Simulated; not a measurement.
# Al2Cu: a closer look at a trial structure

The task, for Al2Cu: get its elastic tensor and see how the gap depends on the functional.

Method: DFT PBE, scalar-relativistic, plane waves, PAW, unless a step names another level.

### 1 The system as given

Symmetry: I4/mcm, No. 140, tetragonal system. Conventional cell: a = 6.052 Å, b = 6.052 Å, c = 4.883 Å, α = 90.00°, β = 90.00°, γ = 90.00°. Al (site symmetry m2m) is surrounded by 4 Cu at 2.58 Å and 3 Al at 2.72 to 2.90 Å. Around Cu (site symmetry 422) lie 2 Cu at 2.44 Å and 8 Al at 2.58 Å.

Coordinates:

```
Al Cu
1.0
    -3.02619    3.02619    2.44162
     3.02619   -3.02619    2.44162
     3.02619    3.02619   -2.44162
Al Cu
4 2
Direct
  0.65872 0.15872 0.81744
  0.15872 0.34128 0.50000
  0.34128 0.84128 0.18256
  0.84128 0.65872 0.50000
  0.25000 0.25000 0.00000
  0.75000 0.75000 0.00000
```

At a tolerance of 0.05 Å it has space group I4/mcm (No. 140); it has 14.91 Å³/atom, an uncorrected energy of -0.16 eV/atom over the elements and, on its mesh, gap none (metal).

### 2 Elastic constants, atoms relaxed

File input.yaml:

```yaml
crystal:
  lattice:
    - [-3.0278600436, 3.0278600436, 2.4413737419]
    - [3.0278600436, -3.0278600436, 2.4413737419]
    - [3.0278600436, 3.0278600436, -2.4413737419]
  atoms:
    - { symbol: Al, position: [0.6585671178, 0.1585671178, 0.8171342355] }
    - { symbol: Al, position: [0.1585671178, 0.3414328822, 0.5] }
    - { symbol: Al, position: [0.3414328822, 0.8414328822, 0.1828657645] }
    - { symbol: Al, position: [0.8414328822, 0.6585671178, 0.5] }
    - { symbol: Cu, position: [0.25, 0.25, 0.0] }
    - { symbol: Cu, position: [0.75, 0.75, 0.0] }
basis:
  ecutwfc: 420
kpoints:
  mp_grid: { grid: [10, 10, 10] }
hamiltonian:
  xc: pbe
scf:
  occupations: { method: fermi_dirac, width: 0.15 }
output:
  forces: true
  stress: true
  eigenvalues: true
elastic:
  mode: relaxed_ion
  amplitude: 0.005
  stencil: two_point
```

Command:

```console
> dft run input.yaml --threads 1 --pin off --max-ram 2560MiB --backend cpu --events-out ev --progress --plain --runs-dir out
```

Standard output:

```text
Warning: RAYON_NUM_THREADS=1 ignored (pool sized by the plan → 1); use --threads N
band count auto-derived: 33 (N_el = 50.0; filled up to band 25; 31 by the electrons, moments and atoms)
Engine: dft, x86_64-unknown-linux-gnu
Pseudopotentials: kind: paw
Pseudopotential: Al, paw, valence charge 3, recommended cutoff 420 eV (normal), Al.paw
Pseudopotential: Cu, paw, valence charge 19, recommended cutoff 420 eV (normal), Cu.paw
Functional definition: PBE
  parameter kappa = 0.804
  parameter beta = 0.06672455060314922
  exchange = pbe_x(kappa = kappa, mu = beta*pi^2/3)
  correlation = pbe_c(beta = beta)
Crystal: 6 atoms, lattice volume = 89.529 Å³
Basis set: ecut = 420 eV, 1713 PW (Γ), exchange–correlation on 72×72×72 points (8 copies of the dense FFT grid, shifted against one another)
Bands: 33, of which v1, the nominal top of the filled ones, is band 25 counted from 1 (24 counted from 0)
Symmetry: 16 space group operations
Space group: I4/mcm (ITA 140), of the structure as read, at distance tolerance 4.5e-5 Å
k-points: 102 of 1000
Non-local potential: Al, projectors of the file, l = 0: 2, l = 1: 2, l = 2: 1
Non-local potential: Cu, projectors of the file, l = 0: 3, l = 1: 2, l = 2: 3, l = 3: 1
PAW form: soft (Blöchl's): semilocal exchange-correlation on the pseudo side does not see the compensation charge
PAW one-centre angular grid: Al, 110 points (default); XC on 64 Gauss nodes
PAW one-centre angular grid: Cu, 590 points (default); XC on 64 Gauss nodes
Initial density: superposition of atomic densities (neutral atoms: chi_scale 0, normalization atom), corrected by the library's trained network
Initial wavefunctions: pseudopotential atomic-orbital guess
Functional: x = pbe(κ = 0.804, μ = 0.2195149727645171), c = pbe(β = 0.06672455060314922)
SCF iter   1: F=—  HF=-15401.409505 eV  |F-HF|=—  |Δ(HF+E_count)|=         —  Δρ=4.78e-3  dr2=1.73e-2  ethr=1.77e-3  ⟨swp⟩=7.9  Hψ=16667  notcnv=0  defer=9
preconditioner: auto → Kerker (q_TF=auto, 2.476 Å⁻¹)  [metal: Δε(μ)=0.012 eV  Ē_g=7.828 eV  σ=0.150 eV  W_gap=0.02  n_scr=16 (ndim 8)  ℏωp=22.9 eV  f_vac=0.000  D(μ)=1.93/eV (n_scr^D=12)]
SCF iter   2: F=—  HF=-15401.408515 eV  |F-HF|=—  |Δ(HF+E_count)|=   9.90e-4  Δρ=1.11e-3  dr2=1.37e-3  ethr=3.47e-5  ⟨swp⟩=2.4  Hψ=5727  notcnv=0  defer=9
SCF iter   3: F=—  HF=-15401.408204 eV  |F-HF|=—  |Δ(HF+E_count)|=   3.11e-4  Δρ=8.11e-4  dr2=1.10e-3  ethr=2.73e-6  ⟨swp⟩=2.0  Hψ=4499  notcnv=0  defer=9
SCF iter   4: F=—  HF=-15401.408060 eV  |F-HF|=—  |Δ(HF+E_count)|=   1.44e-4  Δρ=1.49e-4  dr2=5.45e-5  ethr=2.20e-6  ⟨swp⟩=2.4  Hψ=4561  notcnv=0  defer=9
SCF iter   5: F=—  HF=-15401.408049 eV  |F-HF|=—  |Δ(HF+E_count)|=   1.04e-5  Δρ=1.45e-4  dr2=1.13e-5  ethr=1.09e-7  ⟨swp⟩=2.0  Hψ=4650  notcnv=0  defer=9
SCF iter   6: F=—  HF=-15401.408046 eV  |F-HF|=—  |Δ(HF+E_count)|=   3.61e-6  Δρ=1.08e-5  dr2=1.08e-7  ethr=2.26e-8  ⟨swp⟩=2.0  Hψ=4352  notcnv=0  defer=9
SCF iter   7: F=—  HF=-15401.408049 eV  |F-HF|=—  |Δ(HF+E_count)|=   2.88e-6  Δρ=7.52e-6  dr2=3.18e-8  ethr=2.17e-10  ⟨swp⟩=2.1  Hψ=5496  notcnv=0  defer=9
SCF iter   8: F=—  HF=-15401.408049 eV  |F-HF|=—  |Δ(HF+E_count)|=   4.02e-9  Δρ=1.68e-6  dr2=1.57e-9  ethr=6.36e-11  ⟨swp⟩=1.6  Hψ=3582  notcnv=0  defer=9
SCF iter   9: F=—  HF=-15401.408049 eV  |F-HF|=—  |Δ(HF+E_count)|=  4.67e-10  Δρ=1.60e-7  dr2=1.95e-11  ethr=3.13e-12  ⟨swp⟩=2.1  Hψ=4738  notcnv=0  defer=9
SCF iter  10: F=—  HF=-15401.408049 eV  |F-HF|=—  |Δ(HF+E_count)|=    0.00e0  Δρ=2.28e-8  dr2=4.31e-13  ethr=3.91e-14 (applied; sched 1.00e-12)  ⟨swp⟩=2.0  Hψ=4906  notcnv=0  defer=28
SCF iter  11: F=-15401.408049 eV  HF=-15401.408049 eV  |F-HF|=1.82e-12  |Δ(HF+E_count)|=    0.00e0  Δρ=5.04e-9  dr2=2.58e-14  ethr=1.00e-12  ⟨swp⟩=5.3  Hψ=11215  notcnv=0
SCF 1 converged in 11 iterations: F = -15401.408049 eV  dr2 = 2.58e-14
Crystal: 6 atoms, lattice volume = 89.082 Å³
Symmetry: 8 space group operations
k-points: 171 of 1000
Initial density: handed on by an earlier stage of this run
Initial wavefunctions: pseudopotential atomic-orbital guess (no wavefunctions were taken with the density)
iter 1 solved again at ethr=9.57e-4 eV; its pass at ethr=3.10e-3 eV (dr2=4.78e-1 eV) is discarded
SCF iter   1: F=—  HF=-15401.485517 eV  |F-HF|=—  |Δ(HF+E_count)|=         —  Δρ=3.24e-2  dr2=5.06e-1  ethr=9.57e-4  ⟨swp⟩=1.1  Hψ=34743  notcnv=0
eigensolver tolerance schedule calibrated: the retry pair's looser diagonalisation under-reported the residual by θ = 0.05 (0.11/decade); ethr = c·dr2/N_el runs at the constant in force after the calibration composes with the one it found (an armed cap, an earlier calibration), c = 9.1e-2
preconditioner: auto → Kerker (q_TF=auto, 2.478 Å⁻¹)  [metal: Δε(μ)=0.002 eV  Ē_g=7.639 eV  σ=0.150 eV  W_gap=0.00  n_scr=16 (ndim 8)  ℏωp=22.9 eV  f_vac=0.000  D(μ)=1.98/eV (n_scr^D=12)]
SCF iter   2: F=—  HF=-15401.414338 eV  |F-HF|=—  |Δ(HF+E_count)|=   7.12e-2  Δρ=5.91e-3  dr2=1.48e-2  ethr=9.16e-4  ⟨swp⟩=2.0  Hψ=9085  notcnv=0
SCF iter   3: F=—  HF=-15401.407225 eV  |F-HF|=—  |Δ(HF+E_count)|=   7.11e-3  Δρ=3.91e-3  dr2=8.90e-3  ethr=2.69e-5  ⟨swp⟩=2.0  Hψ=9126  notcnv=0  defer=1
SCF iter   4: F=—  HF=-15401.406521 eV  |F-HF|=—  |Δ(HF+E_count)|=   7.04e-4  Δρ=5.32e-4  dr2=3.99e-4  ethr=1.61e-5  ⟨swp⟩=2.0  Hψ=7380  notcnv=0  defer=2
SCF iter   5: F=—  HF=-15401.406729 eV  |F-HF|=—  |Δ(HF+E_count)|=   2.08e-4  Δρ=1.51e-4  dr2=1.62e-5  ethr=7.23e-7  ⟨swp⟩=2.0  Hψ=8253  notcnv=0  defer=2
SCF iter   6: F=—  HF=-15401.406734 eV  |F-HF|=—  |Δ(HF+E_count)|=   5.00e-6  Δρ=4.72e-5  dr2=2.49e-6  ethr=2.94e-8  ⟨swp⟩=2.4  Hψ=9786  notcnv=0  defer=2
SCF iter   7: F=—  HF=-15401.406732 eV  |F-HF|=—  |Δ(HF+E_count)|=   2.03e-6  Δρ=1.64e-5  dr2=3.26e-7  ethr=4.51e-9  ⟨swp⟩=1.5  Hψ=6058  notcnv=0  defer=2
SCF iter   8: F=—  HF=-15401.406732 eV  |F-HF|=—  |Δ(HF+E_count)|=   5.05e-8  Δρ=1.94e-6  dr2=3.50e-9  ethr=5.90e-10  ⟨swp⟩=2.2  Hψ=7440  notcnv=0  defer=2
SCF iter   9: F=—  HF=-15401.406732 eV  |F-HF|=—  |Δ(HF+E_count)|=  3.67e-10  Δρ=3.25e-7  dr2=8.71e-11  ethr=6.35e-12  ⟨swp⟩=2.3  Hψ=8592  notcnv=0  defer=2
SCF iter  10: F=—  HF=-15401.406732 eV  |F-HF|=—  |Δ(HF+E_count)|=  1.46e-11  Δρ=6.32e-8  dr2=3.53e-12  ethr=1.58e-13 (applied; sched 1.00e-12)  ⟨swp⟩=2.3  Hψ=9152  notcnv=0  defer=16
SCF iter  11: F=—  HF=-15401.406732 eV  |F-HF|=—  |Δ(HF+E_count)|=  7.28e-12  Δρ=3.43e-8  dr2=7.73e-13  ethr=6.40e-15 (applied; sched 1.00e-12)  ⟨swp⟩=2.3  Hψ=8591  notcnv=0  defer=45
SCF iter  12: F=-15401.406732 eV  HF=-15401.406732 eV  |F-HF|=1.82e-12  |Δ(HF+E_count)|=    0.00e0  Δρ=5.69e-9  dr2=2.25e-14  ethr=1.00e-12  ⟨swp⟩=2.7  Hψ=20153  notcnv=0
SCF 2 converged in 12 iterations: F = -15401.406732 eV  dr2 = 2.25e-14
relax step   1: F+E_penalty+E_count = -15401.40673217 eV  Δ(F+E_penalty+E_count) = +0.000e0 eV  max|allowed force component| = 1.572e-2 eV/Å  Δτ_max = 0.0000 Å  (12 SCF iters, accepted)
Initial wavefunctions: those handed on with the density
iter 1 solved again at ethr=7.39e-9 eV; its pass at ethr=3.10e-3 eV (dr2=3.69e-6 eV) is discarded
SCF iter   1: F=—  HF=-15401.406823 eV  |F-HF|=—  |Δ(HF+E_count)|=         —  Δρ=5.94e-5  dr2=3.82e-6  ethr=7.39e-9  ⟨swp⟩=2.2  Hψ=26318  notcnv=0  defer=1
preconditioner: auto → Kerker (q_TF=auto, 2.478 Å⁻¹)  [metal: Δε(μ)=0.019 eV  Ē_g=7.826 eV  σ=0.150 eV  W_gap=0.03  n_scr=16 (ndim 8)  ℏωp=22.9 eV  f_vac=0.000  D(μ)=1.93/eV (n_scr^D=12)]
SCF iter   2: F=—  HF=-15401.406817 eV  |F-HF|=—  |Δ(HF+E_count)|=   5.81e-6  Δρ=3.79e-5  dr2=1.66e-6  ethr=7.39e-9  ⟨swp⟩=1.0  Hψ=5598  notcnv=0  defer=1
SCF iter   3: F=—  HF=-15401.406817 eV  |F-HF|=—  |Δ(HF+E_count)|=   4.02e-7  Δρ=3.97e-6  dr2=2.30e-8  ethr=3.32e-9  ⟨swp⟩=2.1  Hψ=7237  notcnv=0  defer=1
SCF iter   4: F=—  HF=-15401.406817 eV  |F-HF|=—  |Δ(HF+E_count)|=   6.63e-9  Δρ=9.40e-7  dr2=6.28e-10  ethr=4.59e-11  ⟨swp⟩=2.1  Hψ=8403  notcnv=0  defer=1
SCF iter   5: F=—  HF=-15401.406817 eV  |F-HF|=—  |Δ(HF+E_count)|=  2.00e-11  Δρ=3.79e-7  dr2=9.55e-11  ethr=1.26e-12  ⟨swp⟩=2.1  Hψ=7674  notcnv=0  defer=1
SCF iter   6: F=—  HF=-15401.406817 eV  |F-HF|=—  |Δ(HF+E_count)|=  9.09e-12  Δρ=3.48e-7  dr2=6.22e-11  ethr=1.91e-13 (applied; sched 1.00e-12)  ⟨swp⟩=2.0  Hψ=9896  notcnv=0  defer=45
SCF iter   7: F=—  HF=-15401.406817 eV  |F-HF|=—  |Δ(HF+E_count)|=  1.82e-11  Δρ=1.20e-7  dr2=6.87e-12  ethr=1.24e-13 (applied; sched 1.00e-12)  ⟨swp⟩=2.3  Hψ=7130  notcnv=0  defer=45
SCF iter   8: F=—  HF=-15401.406817 eV  |F-HF|=—  |Δ(HF+E_count)|=    0.00e0  Δρ=2.64e-8  dr2=3.39e-13  ethr=1.37e-14 (applied; sched 1.00e-12)  ⟨swp⟩=2.5  Hψ=9869  notcnv=0  defer=45
SCF iter   9: F=-15401.406817 eV  HF=-15401.406817 eV  |F-HF|=3.64e-12  |Δ(HF+E_count)|=  3.64e-12  Δρ=4.78e-9  dr2=1.25e-14  ethr=1.00e-12  ⟨swp⟩=3.9  Hψ=16089  notcnv=0
SCF 3 converged in 9 iterations: F = -15401.406817 eV  dr2 = 1.25e-14
relax step   2: F+E_penalty+E_count = -15401.40681676 eV  Δ(F+E_penalty+E_count) = -8.460e-5 eV  max|allowed force component| = 7.272e-3 eV/Å  Δτ_max = 0.0015 Å  (9 SCF iters, accepted)
SCF iter   1: F=—  HF=-15401.406856 eV  |F-HF|=—  |Δ(HF+E_count)|=         —  Δρ=6.34e-5  dr2=3.27e-6  ethr=9.88e-8  ⟨swp⟩=8.5  Hψ=19400  notcnv=0  defer=3
preconditioner: auto → Kerker (q_TF=auto, 2.478 Å⁻¹)  [metal: Δε(μ)=0.023 eV  Ē_g=7.826 eV  σ=0.150 eV  W_gap=0.04  n_scr=16 (ndim 8)  ℏωp=22.9 eV  f_vac=0.000  D(μ)=1.93/eV (n_scr^D=12)]
SCF iter   2: F=—  HF=-15401.406850 eV  |F-HF|=—  |Δ(HF+E_count)|=   5.13e-6  Δρ=4.05e-5  dr2=1.42e-6  ethr=6.55e-9  ⟨swp⟩=1.0  Hψ=7011  notcnv=0  defer=3
SCF iter   3: F=—  HF=-15401.406850 eV  |F-HF|=—  |Δ(HF+E_count)|=   2.87e-7  Δρ=4.69e-6  dr2=2.18e-8  ethr=2.85e-9  ⟨swp⟩=2.3  Hψ=7794  notcnv=0  defer=3
SCF iter   4: F=—  HF=-15401.406850 eV  |F-HF|=—  |Δ(HF+E_count)|=   3.96e-9  Δρ=3.32e-6  dr2=5.70e-9  ethr=4.36e-11  ⟨swp⟩=2.0  Hψ=8391  notcnv=0  defer=3
SCF iter   5: F=—  HF=-15401.406850 eV  |F-HF|=—  |Δ(HF+E_count)|=   1.44e-9  Δρ=6.24e-7  dr2=2.80e-10  ethr=1.14e-11  ⟨swp⟩=2.1  Hψ=8148  notcnv=0  defer=3
SCF iter   6: F=—  HF=-15401.406850 eV  |F-HF|=—  |Δ(HF+E_count)|=  3.64e-11  Δρ=1.41e-7  dr2=1.68e-11  ethr=5.60e-13 (applied; sched 1.00e-12)  ⟨swp⟩=2.5  Hψ=8615  notcnv=0  defer=35
SCF iter   7: F=—  HF=-15401.406850 eV  |F-HF|=—  |Δ(HF+E_count)|=  3.64e-12  Δρ=1.50e-8  dr2=2.20e-13  ethr=3.36e-14 (applied; sched 1.00e-12)  ⟨swp⟩=2.1  Hψ=7921  notcnv=0  defer=45
SCF iter   8: F=-15401.406850 eV  HF=-15401.406850 eV  |F-HF|=5.46e-12  |Δ(HF+E_count)|=  3.64e-12  Δρ=4.38e-9  dr2=1.32e-14  ethr=1.00e-12  ⟨swp⟩=3.9  Hψ=16326  notcnv=0
SCF 4 converged in 8 iterations: F = -15401.406850 eV  dr2 = 1.32e-14
relax step   3: F+E_penalty+E_count = -15401.40685014 eV  Δ(F+E_penalty+E_count) = -3.338e-5 eV  max|allowed force component| = 2.119e-4 eV/Å  Δτ_max = 0.0017 Å  (8 SCF iters, accepted)
[... from here on, the SCF cycles and remarks between the steps are left out ...]
relax step   4: F+E_penalty+E_count = -15401.40685016 eV  Δ(F+E_penalty+E_count) = -1.329e-8 eV  max|allowed force component| = 4.385e-6 eV/Å  Δτ_max = 0.0000 Å  (11 SCF iters, accepted)
relax step   1: F+E_penalty+E_count = -15401.40674418 eV  Δ(F+E_penalty+E_count) = +0.000e0 eV  max|allowed force component| = 1.480e-2 eV/Å  Δτ_max = 0.0000 Å  (12 SCF iters, accepted)
relax step   2: F+E_penalty+E_count = -15401.40685331 eV  Δ(F+E_penalty+E_count) = -1.091e-4 eV  max|allowed force component| = 6.867e-4 eV/Å  Δτ_max = 0.0030 Å  (9 SCF iters, accepted)
relax step   3: F+E_penalty+E_count = -15401.40685351 eV  Δ(F+E_penalty+E_count) = -1.990e-7 eV  max|allowed force component| = 4.068e-6 eV/Å  Δτ_max = 0.0001 Å  (7 SCF iters, accepted)
relax step   1: F+E_penalty+E_count = -15401.40676336 eV  Δ(F+E_penalty+E_count) = +0.000e0 eV  max|allowed force component| = 1.123e-2 eV/Å  Δτ_max = 0.0000 Å  (11 SCF iters, accepted)
relax step   2: F+E_penalty+E_count = -15401.40682885 eV  Δ(F+E_penalty+E_count) = -6.548e-5 eV  max|allowed force component| = 1.149e-3 eV/Å  Δτ_max = 0.0019 Å  (9 SCF iters, accepted)
relax step   3: F+E_penalty+E_count = -15401.40682954 eV  Δ(F+E_penalty+E_count) = -6.869e-7 eV  max|allowed force component| = 7.358e-6 eV/Å  Δτ_max = 0.0002 Å  (8 SCF iters, accepted)
relax step   1: F+E_penalty+E_count = -15401.40676820 eV  Δ(F+E_penalty+E_count) = +0.000e0 eV  max|allowed force component| = 1.104e-2 eV/Å  Δτ_max = 0.0000 Å  (11 SCF iters, accepted)
relax step   2: F+E_penalty+E_count = -15401.40683425 eV  Δ(F+E_penalty+E_count) = -6.605e-5 eV  max|allowed force component| = 4.775e-4 eV/Å  Δτ_max = 0.0020 Å  (9 SCF iters, accepted)
relax step   3: F+E_penalty+E_count = -15401.40683438 eV  Δ(F+E_penalty+E_count) = -1.248e-7 eV  max|allowed force component| = 3.192e-6 eV/Å  Δτ_max = 0.0001 Å  (7 SCF iters, accepted)
relax step   1: F+E_penalty+E_count = -15401.40774707 eV  Δ(F+E_penalty+E_count) = +0.000e0 eV  max|allowed force component| = 1.310e-2 eV/Å  Δτ_max = 0.0000 Å  (10 SCF iters, accepted)
relax step   2: F+E_penalty+E_count = -15401.40781913 eV  Δ(F+E_penalty+E_count) = -7.206e-5 eV  max|allowed force component| = 2.281e-3 eV/Å  Δτ_max = 0.0022 Å  (9 SCF iters, accepted)
relax step   3: F+E_penalty+E_count = -15401.40782231 eV  Δ(F+E_penalty+E_count) = -3.177e-6 eV  max|allowed force component| = 1.017e-3 eV/Å  Δτ_max = 0.0006 Å  (8 SCF iters, accepted)
SCF iter   1: F=—  HF=-15401.407828 eV  |F-HF|=—  |Δ(HF+E_count)|=         —  Δρ=2.60e-5  dr2=3.05e-7  ethr=2.95e-9  ⟨swp⟩=8.5  Hψ=41300  notcnv=0
SCF iter   2: F=—  HF=-15401.407823 eV  |F-HF|=—  |Δ(HF+E_count)|=   5.50e-6  Δρ=1.41e-5  dr2=9.68e-8  ethr=6.10e-10  ⟨swp⟩=2.3  Hψ=17145  notcnv=0
SCF iter   3: F=—  HF=-15401.407823 eV  |F-HF|=—  |Δ(HF+E_count)|=   4.40e-8  Δρ=1.14e-6  dr2=1.73e-9  ethr=1.94e-10  ⟨swp⟩=2.0  Hψ=15453  notcnv=0
SCF iter   4: F=—  HF=-15401.407823 eV  |F-HF|=—  |Δ(HF+E_count)|=  1.71e-10  Δρ=3.46e-7  dr2=1.17e-10  ethr=3.46e-12  ⟨swp⟩=2.2  Hψ=13636  notcnv=0
SCF iter   5: F=—  HF=-15401.407823 eV  |F-HF|=—  |Δ(HF+E_count)|=  1.46e-11  Δρ=2.85e-7  dr2=4.36e-11  ethr=2.34e-13 (applied; sched 1.00e-12)  ⟨swp⟩=2.1  Hψ=14263  notcnv=0  defer=70
SCF iter   6: F=—  HF=-15401.407823 eV  |F-HF|=—  |Δ(HF+E_count)|=  5.46e-12  Δρ=6.31e-8  dr2=2.35e-12  ethr=8.72e-14 (applied; sched 1.00e-12)  ⟨swp⟩=2.1  Hψ=13535  notcnv=0  defer=71
SCF iter   7: F=-15401.407823 eV  HF=-15401.407823 eV  |F-HF|=1.82e-12  |Δ(HF+E_count)|=  5.46e-12  Δρ=1.08e-8  dr2=8.38e-14  ethr=1.00e-12  ⟨swp⟩=2.9  Hψ=35033  notcnv=0
SCF 22 converged in 7 iterations: F = -15401.407823 eV  dr2 = 8.38e-14
relax step   4: F+E_penalty+E_count = -15401.40782250 eV  Δ(F+E_penalty+E_count) = -1.911e-7 eV  max|allowed force component| = 2.349e-5 eV/Å  Δτ_max = 0.0002 Å  (7 SCF iters, accepted)
iter 1 solved again at ethr=1.00e-12 eV; its pass at ethr=3.10e-3 eV (dr2=6.73e-11 eV) is discarded
SCF iter   1: F=—  HF=-15401.407828 eV  |F-HF|=—  |Δ(HF+E_count)|=         —  Δρ=4.70e-7  dr2=7.67e-11  ethr=1.00e-12  ⟨swp⟩=2.0  Hψ=46324  notcnv=0
Step cancelled. What follows is not a result of the run: it is the report of the last solve that finished, which converged after 7 SCF iterations.
Free energy (F): -15401.407823 eV
Harris-Foulkes:  -15401.407823 eV  (|F-HF|=1.82e-12)
Internal energy: -15401.262485 eV  (E = F + TS)
E sigma→0 (E₀):  -15401.335154 eV
Entropy (-TS):   -0.145337 eV (-24.223 meV/atom)
Fermi energy:    10.348492 eV
--- Per-component energies (eV) ---
  E_band       = -931.588484
  E_kinetic    = 690.916391
  E_local      = -12434.067585  (includes V_loc(G=0)·N_el)
  E_nonlocal   = 809.078062
  E_hartree    = 5626.483879
  E_xc         = -340.039823
  E_vxc        = -349.717214  (∫ρ·V_xc dr)
  E_paw        = -5185.360388  (= ΣΔE_a)
  E_vpaw       = -900.766519  (= ΣTr[D̂ρ^β])
  E_aug_tail   = 0.000598  (compensation charges beyond the density's cutoff)
  E_ewald      = -4568.273619
  E_smearing   = -0.145337  (= −TS)
  E_closure    = 0.000000  (closes the sum)
  Σ components = -15401.407823   (vs F -15401.407823, Δ=0.00e0)
--- Forces (eV/Å), atoms counted from 1 ---
  atom   1  Al     0.00002254     0.00002349     0.00000763
  atom   2  Al    -0.00002254     0.00002349     0.00000763
  atom   3  Al    -0.00002254    -0.00002349    -0.00000763
  atom   4  Al     0.00002254    -0.00002349    -0.00000763
  atom   5  Cu     0.00001860    -0.00000000    -0.00000000
  atom   6  Cu    -0.00001860     0.00000000     0.00000000
  max |Σ_I F_I| component: 0.00e0 eV/Å
End of that report.
Error: SIGTERM received: cancelled by the caller after 1 completed SCF iterations
```

It took 7.4 min on 1 thread of Intel Xeon Platinum 8488C (Sapphire Rapids), shared host.

It was stopped at the time limit.

(Part 1 of 2 ends here.)
